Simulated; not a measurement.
Runs of the program on MoRu. Symmetry: P-6m2, No. 187, hexagonal system. Conventional cell: a = 2.777 Å, b = 2.777 Å, c = 4.464 Å, α = 90.00°, β = 90.00°, γ = 120.00°. Ru (site symmetry -6m2) is surrounded by 6 Mo at 2.75 Å and 6 Ru at 2.78 Å. Mo (site symmetry -6m2) has 6 Ru at 2.75 Å and 6 Mo at 2.78 Å as nearest neighbours. The cell comes from a database or a generator and needn't be the stable form of this composition.

```csv
task,level,spin,cell,k mesh,cutoff (eV),points for each segment of the path,gap on the mesh (eV),pressure (GPa),relaxed volume (Å³/atom)
band structure,HSE06,off,as given,6 × 6 × 3,420,4,none,(d),-
band structure,HSE03,off,as given,6 × 6 × 3,420,4,none,-12.6,-
relaxation of cell and atoms,HSEsol,off,relaxed,6 × 6 × 3,420,-,none,0.0,(a)
single point,HF,off,as given,6 × 6 × 3,420,-,none,-15.2,-
single point,r2SCANh,off,as given,6 × 6 × 3,500,-,none,-11.5,-
single point,HSE06,"SOC, no magnetisation",as given,5 × 5 × 3,420,-,none,-14.6,-
relaxation of cell and atoms,HSE06,off,relaxed,6 × 6 × 3,420,-,none,0.0,14.20
band structure,HSEsol,off,as given,6 × 6 × 3,420,4,none,-18.9,-
relaxation of cell and atoms,B3LYP,off,relaxed,6 × 6 × 3,420,-,none,0.0,14.76
single point,r2SCAN50,off,as given,6 × 6 × 3,500,-,none,(b),-
relaxation of cell and atoms,HF,off,relaxed,6 × 6 × 3,420,-,none,0.0,(c)
single point,r2SCAN0,off,as given,6 × 6 × 3,500,-,none,-16.2,-
```

Alike in all rows: potentials or basis built-in PAW; smearing fermi-dirac 0.05 eV; the mesh is coarse, so values aren't converged.

Estimate the missing entries.

(a) 13.94; (b) -25.5; (c) 14.18; (d) -13.4.

Caveats: all runs use coarse meshes; the PAW data sets come from PBE, with cores solved anew for the run's functional, which leaves a small shift of forces and pressure; the thresholds are loose for stress (some runs); the plane-wave basis is chosen anew once the cell has moved, so the energies of steps on either side of that aren't comparable (some runs); so large a pressure means that the cell lies far from this level's equilibrium, or that cutoff or potentials fall short (some runs).

A k mesh can miss the band edges, and rows without SOC leave out spin-orbit coupling on Mo, Ru.

A gap of «none» marks a metal or a gap under the smearing width.

Timing: 12 timed runs behind this (inputs of 2 atoms) took 22 s to 3 min of wall time each (median 60 s), on 2 threads of various AMD EPYC and Arm Neoverse processors, plus one NVIDIA H100 GPU for 9 of the runs. Among them: r2SCAN0 single point, 22 s on one NVIDIA H100 GPU, with 2 threads; HSEsol cell relaxation, 55 s on one NVIDIA H100 GPU, with 2 threads; HSE03 band structure, 66 s on one NVIDIA H100 GPU, with 2 threads; HF cell relaxation, 3 min on one NVIDIA H100 GPU, with 2 threads. Each time covers all that its run computed. The hosts were shared with other jobs. The program was a development build.
